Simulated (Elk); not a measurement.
# TaCo under changes of volume

One of the cells (14.733 Å³/atom); the others are scaled copies at fixed shape and fractional positions:

```
Ta Co
1.0
     3.08872    0.00000    0.00000
     0.00000    3.08872    0.00000
     0.00000    0.00000    3.08872
Ta Co
1 1
Direct
  0.00000 0.00000 0.00000
  0.50000 0.50000 0.50000
```

The cell comes from a database or a generator and needn't be the stable form of this composition.

| Property | Result |
| --- | --- |
| Program | Elk 11.2.3 (patched build) |
| Functional | PBE |
| Potentials or basis | APW+lo with extra local orbitals |
| rgkmax | 8 |
| k mesh | 9 × 9 × 9 |
| Occupations | fermi-dirac, width 0.05 eV |
| Spin | collinear spin, ferromagnetic start |
| Seed fields in the spheres | [0.0, 2.0] a.u. |

```csv
volume (Å³/atom),energy over the lowest point (meV/atom),moment (μB per cell)
13.578,?,?
13.867,24.21,1.68
14.156,8.82,1.72
14.733,0.00,1.77
15.022,9.22,1.79
15.311,22.90,1.80
```

Question: What does the run at 13.578 Å³/atom give?

Answer: Energy over the lowest point 50.49 meV/atom; moment 1.61 μB per cell.

Worked out: A Birch-Murnaghan fit of order 3 (a polynomial in V^(-2/3)) to the other rows has its minimum at 14.59 Å³/atom with B0 = V·E''(V) = 215 GPa (rough, since the energies scatter). It gives 48.67 meV/atom at 13.578 Å³/atom, against the run's 50.49. A parabola through the other rows of the moment, of slope 0.161 μB per Å³/atom there, extrapolates to 1.64 μB, against the run's 1.61.

Energies are extrapolated to zero smearing.

Caveats: no other magnetic states were tried; some core charge leaks from the spheres.

Run times: 6 timed runs behind this (PBE equation of state; inputs of 2 atoms) took 2.7 to 3.2 min of wall time each (median 2.8 min), on 4 threads of Arm Neoverse N1. Launch command: `OMP_NUM_THREADS=4 elk`. The hosts were shared, so the times are rough.
